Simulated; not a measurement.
# Hf2NbF: what a guessed cell relaxes into

Aim: relax a trial structure of Hf2NbF and see where it ends.

Computed with an electronic-structure code (DFT PBE, scalar-relativistic, plane waves, PAW, unless a step's input says otherwise).

1 further run of the same task is left out (set aside as unsound or not needed).

## 1. The system as given

It takes space group P4/mmm (No. 123, tetragonal). Conventional cell: a = 3.717 Å, b = 3.717 Å, c = 5.052 Å, α = 90.00°, β = 90.00°, γ = 90.00°. Around Hf (site symmetry 4/mmm) lie 2 Nb at 2.53 Å and 4 F at 2.63 Å. Hf (site symmetry 4/mmm) has 2 F at 2.53 Å and 4 Nb at 2.63 Å as nearest neighbours. Around Nb (site symmetry 4/mmm) lie 6 Hf at 2.53 to 2.63 Å. F (site symmetry 4/mmm) is surrounded by 6 Hf at 2.53 to 2.63 Å.

Coordinates:

```xyz
4
Lattice="3.7166 0.0000 0.0000 0.0000 3.7166 0.0000 0.0000 0.0000 5.0516" Properties=species:S:1:pos:R:3 pbc="T T T"
Hf    0.0000    0.0000    2.5258
Hf    1.8583    1.8583    0.0000
Nb    0.0000    0.0000    0.0000
F     1.8583    1.8583    2.5258
```

Recipe of the guess: species swapped into a database cell of LiNdS2 (P4/mmm, No. 123), with Nb on the Li sites, F on the Nd sites and Hf on the S sites. Lengths come from tabulated atomic sizes and are only a guess.

## 2. A first look at the guess

Contents of input.yaml:

```yaml
crystal:
  lattice:
    - [3.71664546, 0.0, 0.0]
    - [0.0, 3.71664546, 0.0]
    - [0.0, 0.0, 5.05162629]
  atoms:
    - { symbol: Hf, position: [0.0, 0.0, 0.5] }
    - { symbol: Hf, position: [0.5, 0.5, 0.0] }
    - { symbol: Nb, position: [0.0, 0.0, 0.0] }
    - { symbol: F, position: [0.5, 0.5, 0.5] }
basis:
  ecutwfc: 420
kpoints:
  mp_grid: { grid: [6, 6, 4] }
hamiltonian:
  xc: pbe
scf:
  occupations: { method: gaussian, width: 0.1 }
  lower_state_search: "off"
output:
  forces: true
  stress: true
  eigenvalues: true
```

Launch:

```
$ dft run input.yaml --threads 1 --pin off --max-ram 2560MiB --backend cpu --events-out ev --progress --plain --runs-dir out
```

What it wrote, shortened:

```text
Warning: RAYON_NUM_THREADS=1 ignored (pool sized by the plan → 1); use --threads N
[...]
Pseudopotentials: kind: paw
Pseudopotential: Hf, paw, valence charge 26, recommended cutoff 420 eV (normal), Hf.paw
Pseudopotential: Nb, paw, valence charge 13, recommended cutoff 420 eV (normal), Nb.paw
Pseudopotential: F, paw, valence charge 7, recommended cutoff 420 eV (normal), F.paw
Functional definition: PBE
[...]
Crystal: 4 atoms, lattice volume = 69.780 Å³
Basis set: ecut = 420 eV, 1361 PW (Γ), exchange–correlation on 50×50×72 points (8 copies of the dense FFT grid, shifted against one another)
Bands: 44, of which v1, the nominal top of the filled ones, is band 36 counted from 1 (35 counted from 0)
Symmetry: 16 space group operations
Space group: P4/mmm (ITA 123), of the structure as read, at distance tolerance 4.1e-5 Å
k-points: 30 of 144
[...]
SCF iter   1: F=—  HF=-36800.973544 eV  |F-HF|=—  |Δ(HF+E_count)|=         —  Δρ=1.98e-2  dr2=1.01e0  ethr=1.77e-3  ⟨swp⟩=5.2  Hψ=4123  notcnv=0  defer=1
[...]
SCF iter  10: F=-36800.850337 eV  HF=-36800.850338 eV  |F-HF|=1.25e-8  |Δ(HF+E_count)|=   1.89e-8  Δρ=5.35e-6  dr2=2.15e-8  ethr=1.39e-10  ⟨swp⟩=9.2  Hψ=5296  notcnv=0
[...]
SCF converged after 10 iterations
Free energy (F): -36800.850337 eV
[...]
E sigma→0 (E₀):  -36800.844568 eV
Entropy (-TS):   -0.011539 eV (-2.885 meV/atom)
Fermi energy:    18.651891 eV
[...]
--- Forces (eV/Å), atoms counted from 1 ---
  atom   1  Hf     0.00000000     0.00000000     0.00000000
  atom   2  Hf     0.00000000    -0.00000000    -0.00000000
  atom   3  Nb    -0.00000000     0.00000000     0.00000000
  atom   4  F      0.00000000    -0.00000000    -0.00000000
[...]
--- Stress (GPa, compression-positive) ---
       12.234573       0.000000       0.000000
        0.000000      12.234573       0.000000
        0.000000       0.000000      10.120568
  P = ⅓ Tr σ = 11.5299 GPa (115.299 kbar)
--- Band table (eV; the first three rows and the last of 30) ---
[...]
```

It took 6.6 s on 1 thread of Arm Neoverse V1, shared host; peak memory 0.38 GiB.

The probe gives pressure 11.5 GPa, largest force 0.00 eV/Å, gap on this mesh none (metal). A guess like this is first relaxed loosely on the coarse mesh.

## 3. Coarse relaxation

input.yaml: that of step 2 with these lines changed.

```diff
@@ -23 +23,6 @@
   eigenvalues: true
+relax:
+  adjacent_minimum: "off"
+  f_tol: 0.04
+  max_steps: 70
+  cell: { stress_tol: 0.4 }
```

Launch:

```
$ dft run input.yaml --threads 1 --pin off --max-ram 2560MiB --backend cpu --events-out ev --progress --plain --runs-dir out
```

What it wrote:

```text
Warning: RAYON_NUM_THREADS=1 ignored (pool sized by the plan → 1); use --threads N
Engine: dft, aarch64-unknown-linux-gnu
[... 5 set-up lines as earlier in the session ...]
  parameter kappa = 0.804
  parameter beta = 0.06672455060314922
  exchange = pbe_x(kappa = kappa, mu = beta*pi^2/3)
  correlation = pbe_c(beta = beta)
Crystal: 4 atoms, lattice volume = 69.780 Å³
Basis set: ecut = 420 eV, 1361 PW (Γ), exchange–correlation on 50×50×72 points (8 copies of the dense FFT grid, shifted against one another)
Bands: 44, of which v1, the nominal top of the filled ones, is band 36 counted from 1 (35 counted from 0)
[... 2 set-up lines as earlier in the session ...]
k-points: 30 of 144
Non-local potential: Hf, projectors of the file, l = 0: 3, l = 1: 2, l = 2: 2, l = 3: 3
Non-local potential: Nb, projectors of the file, l = 0: 3, l = 1: 2, l = 2: 2, l = 3: 1
Non-local potential: F, projectors of the file, l = 0: 2, l = 1: 2, l = 2: 1
PAW form: soft (Blöchl's): semilocal exchange-correlation on the pseudo side does not see the compensation charge
PAW one-centre angular grid: Hf, 590 points (default); XC on 64 Gauss nodes
PAW one-centre angular grid: Nb, 590 points (default); XC on 64 Gauss nodes
PAW one-centre angular grid: F, 110 points (default); XC on 64 Gauss nodes
Initial density: superposition of atomic densities (neutral atoms: chi_scale 0, normalization atom), corrected by the library's trained network
Initial wavefunctions: pseudopotential atomic-orbital guess
Functional: x = pbe(κ = 0.804, μ = 0.2195149727645171), c = pbe(β = 0.06672455060314922)
SCF iter   1: F=—  HF=-36800.973544 eV  |F-HF|=—  |Δ(HF+E_count)|=         —  Δρ=1.98e-2  dr2=1.01e0  ethr=1.77e-3  ⟨swp⟩=5.2  Hψ=4123  notcnv=0  defer=1
preconditioner: auto → Kerker (q_TF=auto, 2.743 Å⁻¹)  [metal: Δε(μ)=0.040 eV  Ē_g=17.865 eV  σ=0.100 eV  W_gap=0.22  n_scr=28 (ndim 8)  ℏωp=36.1 eV  f_vac=0.000  D(μ)=3.26/eV (n_scr^D=28)]
SCF iter   2: F=—  HF=-36800.893984 eV  |F-HF|=—  |Δ(HF+E_count)|=   7.96e-2  Δρ=1.10e-2  dr2=3.34e-1  ethr=1.40e-3  ⟨swp⟩=1.1  Hψ=1562  notcnv=0  defer=3
SCF iter   3: F=—  HF=-36800.857715 eV  |F-HF|=—  |Δ(HF+E_count)|=   3.63e-2  Δρ=2.59e-3  dr2=9.23e-3  ethr=4.64e-4  ⟨swp⟩=2.2  Hψ=1684  notcnv=0  defer=4
SCF iter   4: F=—  HF=-36800.850092 eV  |F-HF|=—  |Δ(HF+E_count)|=   7.62e-3  Δρ=1.51e-3  dr2=1.12e-3  ethr=1.28e-5  ⟨swp⟩=2.0  Hψ=2373  notcnv=0  defer=26
SCF iter   5: F=—  HF=-36800.850566 eV  |F-HF|=—  |Δ(HF+E_count)|=   4.74e-4  Δρ=5.16e-4  dr2=1.53e-4  ethr=1.55e-6  ⟨swp⟩=2.0  Hψ=2333  notcnv=0  defer=26
SCF iter   6: F=—  HF=-36800.850543 eV  |F-HF|=—  |Δ(HF+E_count)|=   2.27e-5  Δρ=1.69e-4  dr2=1.80e-5  ethr=2.13e-7  ⟨swp⟩=2.0  Hψ=1912  notcnv=0  defer=26
SCF iter   7: F=—  HF=-36800.850338 eV  |F-HF|=—  |Δ(HF+E_count)|=   2.05e-4  Δρ=8.39e-5  dr2=4.87e-6  ethr=2.50e-8  ⟨swp⟩=2.0  Hψ=2330  notcnv=0  defer=66
SCF iter   8: F=—  HF=-36800.850339 eV  |F-HF|=—  |Δ(HF+E_count)|=   8.49e-7  Δρ=4.07e-5  dr2=1.67e-6  ethr=6.77e-9  ⟨swp⟩=2.0  Hψ=2305  notcnv=0  defer=66
SCF iter   9: F=—  HF=-36800.850338 eV  |F-HF|=—  |Δ(HF+E_count)|=   1.66e-6  Δρ=1.48e-5  dr2=2.97e-7  ethr=2.32e-9  ⟨swp⟩=2.4  Hψ=2362  notcnv=0  defer=66
SCF iter  10: F=-36800.850337 eV  HF=-36800.850338 eV  |F-HF|=1.25e-8  |Δ(HF+E_count)|=   1.90e-8  Δρ=5.35e-6  dr2=2.15e-8  ethr=1.39e-10  ⟨swp⟩=9.2  Hψ=5295  notcnv=0
SCF 1 converged in 10 iterations: F = -36800.850337 eV  dr2 = 2.15e-8
relax step   1: F+E_penalty+E_count = -36800.85033749 eV  Δ(F+E_penalty+E_count) = +0.000e0 eV  max|allowed force component| = 1.803e-28 eV/Å  Δτ_max = 0.0000 Å  P = +11.530 GPa  Ω = 69.780 Å³  (10 SCF iters, dr2 threshold 1.00e-7 eV, accepted)
Crystal: 4 atoms, lattice volume = 79.151 Å³
Basis set: ecut = 420 eV, 1561 PW (Γ), exchange–correlation on 50×50×72 points (8 copies of the dense FFT grid, shifted against one another)
Initial density: handed on by an earlier stage of this run
Initial wavefunctions: those handed on with the density
SCF iter   1: F=—  HF=-36801.640508 eV  |F-HF|=—  |Δ(HF+E_count)|=         —  Δρ=3.92e-2  dr2=3.81e0  ethr=3.10e-3  ⟨swp⟩=8.8  Hψ=5333  notcnv=0
preconditioner: auto → Kerker (q_TF=auto, 2.686 Å⁻¹)  [metal: Δε(μ)=0.037 eV  Ē_g=17.635 eV  σ=0.100 eV  W_gap=0.21  n_scr=28 (ndim 8)  ℏωp=33.9 eV  f_vac=0.000  D(μ)=3.51/eV (n_scr^D=28)]
SCF iter   2: F=—  HF=-36801.268624 eV  |F-HF|=—  |Δ(HF+E_count)|=   3.72e-1  Δρ=1.77e-2  dr2=1.15e0  ethr=3.10e-3  ⟨swp⟩=2.0  Hψ=1712  notcnv=0  defer=23
SCF iter   3: F=—  HF=-36801.087302 eV  |F-HF|=—  |Δ(HF+E_count)|=   1.81e-1  Δρ=6.22e-3  dr2=9.74e-2  ethr=1.59e-3  ⟨swp⟩=2.1  Hψ=1695  notcnv=0  defer=44
SCF iter   4: F=—  HF=-36801.074331 eV  |F-HF|=—  |Δ(HF+E_count)|=   1.30e-2  Δρ=4.43e-3  dr2=2.18e-2  ethr=1.35e-4  ⟨swp⟩=2.0  Hψ=2618  notcnv=0  defer=59
SCF iter   5: F=—  HF=-36801.053532 eV  |F-HF|=—  |Δ(HF+E_count)|=   2.08e-2  Δρ=2.19e-3  dr2=6.02e-3  ethr=3.03e-5  ⟨swp⟩=2.0  Hψ=2380  notcnv=0  defer=59
SCF iter   6: F=—  HF=-36801.053223 eV  |F-HF|=—  |Δ(HF+E_count)|=   3.09e-4  Δρ=5.96e-4  dr2=2.10e-4  ethr=8.36e-6  ⟨swp⟩=2.0  Hψ=1735  notcnv=0  defer=59
SCF iter   7: F=—  HF=-36801.052646 eV  |F-HF|=—  |Δ(HF+E_count)|=   5.77e-4  Δρ=1.96e-4  dr2=3.32e-5  ethr=2.92e-7  ⟨swp⟩=2.0  Hψ=2314  notcnv=0  defer=59
SCF iter   8: F=—  HF=-36801.052648 eV  |F-HF|=—  |Δ(HF+E_count)|=   1.32e-6  Δρ=4.40e-5  dr2=1.74e-6  ethr=4.61e-8  ⟨swp⟩=2.0  Hψ=2170  notcnv=0  defer=61
SCF iter   9: F=—  HF=-36801.052646 eV  |F-HF|=—  |Δ(HF+E_count)|=   1.34e-6  Δρ=3.46e-5  dr2=7.68e-7  ethr=5.56e-10  ⟨swp⟩=10.9  Hψ=7006  notcnv=0
SCF iter  10: F=-36801.052646 eV  HF=-36801.052646 eV  |F-HF|=7.48e-8  |Δ(HF+E_count)|=   4.03e-7  Δρ=1.18e-5  dr2=1.01e-7  ethr=5.56e-10  ⟨swp⟩=5.1  Hψ=5167  notcnv=0
SCF 2 converged in 10 iterations: F = -36801.052646 eV  dr2 = 1.01e-7
relax step   2: F+E_penalty+E_count = -36801.05264583 eV  Δ(F+E_penalty+E_count) = -2.023e-1 eV  max|allowed force component| = 2.317e-29 eV/Å  Δτ_max = 0.0000 Å  P = -3.138 GPa  Ω = 79.151 Å³  energy of the carried Pulay correction = -1.223e-2 eV  (10 SCF iters, dr2 threshold 4.00e-7 eV, accepted)
Crystal: 4 atoms, lattice volume = 77.049 Å³
Basis set: ecut = 420 eV, 1529 PW (Γ), exchange–correlation on 50×50×72 points (8 copies of the dense FFT grid, shifted against one another)
iter 1 solved again at ethr=1.80e-4 eV; its pass at ethr=3.10e-3 eV (dr2=1.30e-1 eV) is discarded
SCF iter   1: F=—  HF=-36801.102347 eV  |F-HF|=—  |Δ(HF+E_count)|=         —  Δρ=8.11e-3  dr2=1.29e-1  ethr=1.80e-4  ⟨swp⟩=1.1  Hψ=5839  notcnv=0
preconditioner: auto → Kerker (q_TF=auto, 2.698 Å⁻¹)  [metal: Δε(μ)=0.088 eV  Ē_g=17.617 eV  σ=0.100 eV  W_gap=0.44  n_scr=28 (ndim 8)  ℏωp=34.4 eV  f_vac=0.000  D(μ)=3.03/eV (n_scr^D=28)]
SCF iter   2: F=—  HF=-36801.085160 eV  |F-HF|=—  |Δ(HF+E_count)|=   1.72e-2  Δρ=3.18e-3  dr2=1.39e-2  ethr=1.79e-4  ⟨swp⟩=2.0  Hψ=1745  notcnv=0
SCF iter   3: F=—  HF=-36801.082448 eV  |F-HF|=—  |Δ(HF+E_count)|=   2.71e-3  Δρ=1.72e-3  dr2=7.18e-3  ethr=1.93e-5  ⟨swp⟩=2.0  Hψ=1764  notcnv=0
SCF iter   4: F=—  HF=-36801.080541 eV  |F-HF|=—  |Δ(HF+E_count)|=   1.91e-3  Δρ=8.56e-4  dr2=1.09e-3  ethr=9.97e-6  ⟨swp⟩=2.0  Hψ=1919  notcnv=0
SCF iter   5: F=—  HF=-36801.080050 eV  |F-HF|=—  |Δ(HF+E_count)|=   4.91e-4  Δρ=4.64e-4  dr2=1.83e-4  ethr=1.52e-6  ⟨swp⟩=2.0  Hψ=2245  notcnv=0
SCF iter   6: F=—  HF=-36801.079589 eV  |F-HF|=—  |Δ(HF+E_count)|=   4.60e-4  Δρ=2.29e-4  dr2=2.84e-5  ethr=2.55e-7  ⟨swp⟩=2.0  Hψ=2191  notcnv=0
SCF iter   7: F=—  HF=-36801.079597 eV  |F-HF|=—  |Δ(HF+E_count)|=   7.48e-6  Δρ=7.54e-5  dr2=4.11e-6  ethr=3.94e-8  ⟨swp⟩=2.0  Hψ=2337  notcnv=0
SCF iter   8: F=—  HF=-36801.079597 eV  |F-HF|=—  |Δ(HF+E_count)|=   1.61e-7  Δρ=1.28e-5  dr2=1.87e-7  ethr=5.56e-10  ⟨swp⟩=8.1  Hψ=6698  notcnv=0
SCF iter   9: F=-36801.079596 eV  HF=-36801.079597 eV  |F-HF|=3.89e-7  |Δ(HF+E_count)|=   8.95e-8  Δρ=1.35e-5  dr2=1.52e-7  ethr=2.59e-10  ⟨swp⟩=5.4  Hψ=5062  notcnv=0
SCF 3 converged in 9 iterations: F = -36801.079596 eV  dr2 = 1.52e-7
relax step   3: F+E_penalty+E_count = -36801.07959646 eV  Δ(F+E_penalty+E_count) = -2.695e-2 eV  max|allowed force component| = 2.369e-29 eV/Å  Δτ_max = 0.0000 Å  P = -0.472 GPa  Ω = 77.049 Å³  energy of the carried Pulay correction = -9.622e-3 eV  (9 SCF iters, dr2 threshold 4.00e-7 eV, accepted)
[... 11 lines left out ...]
relax step   4: F+E_penalty+E_count = -36801.08120708 eV  Δ(F+E_penalty+E_count) = -1.611e-3 eV  max|allowed force component| = 3.353e-29 eV/Å  Δτ_max = 0.0000 Å  P = +0.031 GPa  Ω = 76.709 Å³  energy of the carried Pulay correction = -9.190e-3 eV  (7 SCF iters, dr2 threshold 4.00e-7 eV, accepted)
[... 13 lines left out ...]
relax step   5: F+E_penalty+E_count = -36801.09743455 eV  Δ(F+E_penalty+E_count) = -1.623e-2 eV  max|allowed force component| = 3.787e-29 eV/Å  Δτ_max = 0.0000 Å  P = +0.372 GPa  Ω = 76.709 Å³  stress off target by 6.17e-1 GPa  SCF on the basis re-selected at this cell (its energy is not comparable with the rows above)  (8 SCF iters)
[... 12 lines left out ...]
relax step   6: F+E_penalty+E_count = -36801.09810911 eV  Δ(F+E_penalty+E_count) = -6.746e-4 eV  max|allowed force component| = 9.723e-29 eV/Å  Δτ_max = 0.0000 Å  P = +0.049 GPa  Ω = 77.033 Å³  energy of the carried Pulay correction = -4.281e-4 eV  (7 SCF iters, dr2 threshold 4.00e-7 eV, accepted)
iter 1 solved again at ethr=2.30e-8 eV; its pass at ethr=3.10e-3 eV (dr2=1.65e-5 eV) is discarded
SCF iter   1: F=—  HF=-36801.098535 eV  |F-HF|=—  |Δ(HF+E_count)|=         —  Δρ=2.97e-5  dr2=3.29e-7  ethr=2.30e-8  ⟨swp⟩=3.6  Hψ=7878  notcnv=0
preconditioner: auto → Kerker (q_TF=auto, 2.698 Å⁻¹)  [metal: Δε(μ)=0.047 eV  Ē_g=17.619 eV  σ=0.100 eV  W_gap=0.25  n_scr=28 (ndim 8)  ℏωp=34.4 eV  f_vac=0.000  D(μ)=2.93/eV (n_scr^D=28)]
SCF iter   2: F=—  HF=-36801.098429 eV  |F-HF|=—  |Δ(HF+E_count)|=   1.06e-4  Δρ=1.75e-5  dr2=1.50e-7  ethr=4.57e-10  ⟨swp⟩=3.0  Hψ=2422  notcnv=0
SCF iter   3: F=—  HF=-36801.098429 eV  |F-HF|=—  |Δ(HF+E_count)|=   6.15e-8  Δρ=6.30e-6  dr2=3.54e-8  ethr=2.09e-10  ⟨swp⟩=2.1  Hψ=1990  notcnv=0
SCF iter   4: F=—  HF=-36801.098429 eV  |F-HF|=—  |Δ(HF+E_count)|=   5.43e-9  Δρ=2.67e-6  dr2=1.06e-8  ethr=4.92e-11  ⟨swp⟩=2.0  Hψ=2011  notcnv=0
SCF iter   5: F=-36801.098429 eV  HF=-36801.098429 eV  |F-HF|=8.59e-10  |Δ(HF+E_count)|=   1.15e-9  Δρ=1.64e-6  dr2=2.41e-9  ethr=3.56e-12  ⟨swp⟩=2.9  Hψ=5117  notcnv=0
SCF 7 converged in 5 iterations: F = -36801.098429 eV  dr2 = 2.41e-9
relax step   7: F+E_penalty+E_count = -36801.09842947 eV  Δ(F+E_penalty+E_count) = -3.204e-4 eV  max|allowed force component| = 1.893e-29 eV/Å  Δτ_max = 0.0000 Å  P = +0.051 GPa  Ω = 77.033 Å³  stress off target by 8.16e-2 GPa  SCF on the basis re-selected at this cell (its energy is not comparable with the rows above)  (5 SCF iters)
basis re-selected at this cell: Δ(F+E_penalty+E_count) = -3.204e-4 eV, ΔP = +0.002 GPa vs the last step (what re-selecting the basis moved, of the pressure what is left beyond the Pulay correction that the steps carried, after the strain that the cell walked since its last selection, with what the two solves' SCF thresholds leave and, on support functions, any second-order correction that the steps lacked; it is no measure of the basis error at this ecutwfc). This SCF's stress stands 8.16e-2 GPa from its target on what of the cell is left free (relax.cell.stress_tol is 4.00e-1 GPa) and its largest allowed force component is 1.89e-29 eV/Å (relax.f_tol is 4.00e-2 eV/Å): within both
SCF converged after 5 iterations
Free energy (F): -36801.098429 eV
Harris-Foulkes:  -36801.098429 eV  (|F-HF|=8.59e-10)
Internal energy: -36801.083765 eV  (E = F + TS)
E sigma→0 (E₀):  -36801.091097 eV
Entropy (-TS):   -0.014664 eV (-3.666 meV/atom)
Fermi energy:    16.628896 eV
--- Per-component energies (eV) ---
  E_band       = -190.102882
  E_kinetic    = 1451.421432
  E_local      = -12528.860738  (includes V_loc(G=0)·N_el)
  E_nonlocal   = -2293.094098
  E_hartree    = 5676.745905
  E_xc         = -854.544202
  E_vxc        = -846.460086  (∫ρ·V_xc dr)
  E_paw        = -17128.358576  (= ΣΔE_a)
  E_vpaw       = 2673.395208  (= ΣTr[D̂ρ^β])
  E_aug_tail   = 0.002034  (compensation charges beyond the density's cutoff)
  E_ewald      = -11124.395523
  E_smearing   = -0.014664  (= −TS)
  E_closure    = -0.000000  (closes the sum)
  Σ components = -36801.098429   (vs F -36801.098429, Δ=0.00e0)
--- Forces (eV/Å), atoms counted from 1 ---
  atom   1  Hf    -0.00000000    -0.00000000     0.00000000
  atom   2  Hf     0.00000000     0.00000000     0.00000000
  atom   3  Nb     0.00000000    -0.00000000     0.00000000
  atom   4  F      0.00000000     0.00000000     0.00000000
  max |Σ_I F_I| component: 2.52e-29 eV/Å
--- Stress (GPa, compression-positive) ---
        0.081559       0.000000       0.000000
        0.000000       0.081559      -0.000000
        0.000000      -0.000000      -0.009878
  P = ⅓ Tr σ = 0.0511 GPa (0.511 kbar)
--- Band table (eV; the first three rows and the last of 30) ---
  k-point 0: bands = ["-46.5044", "-45.6457", "-37.4139", "-15.6291", "-15.2380", "-15.2380", "-14.5623", "-14.5623", "-14.5133", "-13.2095", "-13.2095", "-12.9912", "-8.4204", "3.4220", "3.4220", "3.5272", "3.5332", "3.5794", "3.5794", "3.5941", "4.3127", "4.3391", "4.3391", "4.3784", "4.3964", "4.4641", "4.4641", "9.7977", "10.1067", "10.1067", "10.9231", "12.9957", "13.7828", "14.4456", "14.6399", "14.6399", "16.1140", "16.5563", "18.5317", "18.7310", "19.8842", "19.8842", "20.0197", "21.8246"]
  k-point 1: bands = ["-46.5040", "-45.6457", "-37.4167", "-15.3737", "-15.2287", "-15.2287", "-14.5699", "-14.5699", "-14.5316", "-13.3084", "-13.2132", "-13.2132", "-8.3873", "3.4219", "3.4219", "3.5271", "3.5330", "3.5768", "3.5768", "3.5842", "4.3168", "4.3397", "4.3397", "4.3783", "4.3963", "4.4641", "4.4641", "9.3726", "10.0714", "10.0714", "11.5530", "13.1208", "14.1237", "14.4817", "15.1804", "15.1804", "15.8262", "16.2007", "18.6210", "18.7086", "19.0975", "19.0975", "20.6932", "20.7314"]
  k-point 2: bands = ["-46.5035", "-45.6457", "-37.4195", "-15.2192", "-15.2192", "-14.9879", "-14.5778", "-14.5778", "-14.5777", "-13.7269", "-13.2169", "-13.2169", "-8.3541", "3.4219", "3.4219", "3.5270", "3.5328", "3.5742", "3.5742", "3.5750", "4.3212", "4.3404", "4.3404", "4.3781", "4.3962", "4.4641", "4.4641", "9.0655", "10.0379", "10.0379", "12.2043", "13.2688", "13.8580", "14.5191", "15.8480", "16.2242", "16.2242", "17.0410", "17.5238", "17.5238", "17.8950", "18.5120", "20.6708", "20.6708"]
  k-point 29: bands = ["-46.5015", "-45.6418", "-37.4185", "-15.2627", "-15.2627", "-14.9791", "-14.7698", "-14.7698", "-14.5329", "-13.7559", "-13.0974", "-13.0974", "-8.3284", "3.4246", "3.4246", "3.5229", "3.5387", "3.5707", "3.5707", "3.5790", "4.3251", "4.3371", "4.3371", "4.3849", "4.3950", "4.4574", "4.4574", "9.3713", "9.6269", "9.6269", "14.5677", "14.7271", "14.7271", "15.2154", "15.5853", "15.5853", "17.4577", "17.5841", "17.7438", "18.7584", "19.4691", "19.4841", "20.0949", "20.5215"]
--- Relaxed structure (5 steps of the walk, 5 accepted, 2 SCFs on fresh bases) ---
  F+E_penalty+E_count = -36801.09842947 eV   max|allowed force component| = 1.893e-29 eV/Å   (the final SCF, on the basis selected at the relaxed cell)
  cell:  # Å, volume = 77.0334 Å³
    - [3.8737689102663553, 2.207278778847999e-34, 1.5213175694870962e-33]
    - [2.207278778847999e-34, 3.8737689102663553, 3.952726920890879e-34]
    - [2.540392007577185e-33, 5.372505783955812e-34, 5.133477496030551]
  atoms:
    - { symbol: Hf, position: [-3.514611109577718e-34, -1.96803546822695e-33, 0.5] }
    - { symbol: Hf, position: [0.49999999999999994, 0.49999999999999994, 4.597332711704961e-34] }
    - { symbol: Nb, position: [4.50974918912627e-34, -1.9693511860031136e-33, -4.4781922462250785e-34] }
    - { symbol: F, position: [0.49999999999999994, 0.49999999999999994, 0.5] }
```

It took 51 s on 1 thread of Arm Neoverse V1, shared host; peak memory 0.4 GiB.

Relaxation path:

| step | energy from step 1 (eV/cell) | largest force component (eV/Å) | pressure (GPa) | volume (Å³) |
| --- | --- | --- | --- | --- |
| 1 | 0.0000 | 0.0000 | 11.53 | 69.78 |
| 2 | -0.2023 | 0.0000 | -3.14 | 79.15 |
| 3 | -0.2293 | 0.0000 | -0.47 | 77.05 |
| 4 | -0.2309 | 0.0000 | 0.03 | 76.71 |
| 5 | -0.2471 | 0.0000 | 0.37 | 76.71 |
| 6 | -0.2478 | 0.0000 | 0.05 | 77.03 |
| 7 | -0.2481 | 0.0000 | 0.05 | 77.03 |

Step 1 is the start. Steps 5, 7 each repeat the geometry before them on a plane-wave basis chosen anew, so the energy can jump there without any move.

|  | before | after | change |
| --- | --- | --- | --- |
| a (Å) | 3.717 | 3.874 | +4.2 % |
| b (Å) | 3.717 | 3.874 | +4.2 % |
| c (Å) | 5.052 | 5.133 | +1.6 % |
| volume (Å³/atom) | 17.45 | 19.26 | +10.4 % |
| shortest distance (Å) | 2.526 | 2.567 | +1.6 % |
| space group (0.01 Å) | P4/mmm | P4/mmm | same |

Forces and stress were held to the start's 16 operations: a distortion of lower symmetry was not tested.

(Part 1 of 2 ends here.)
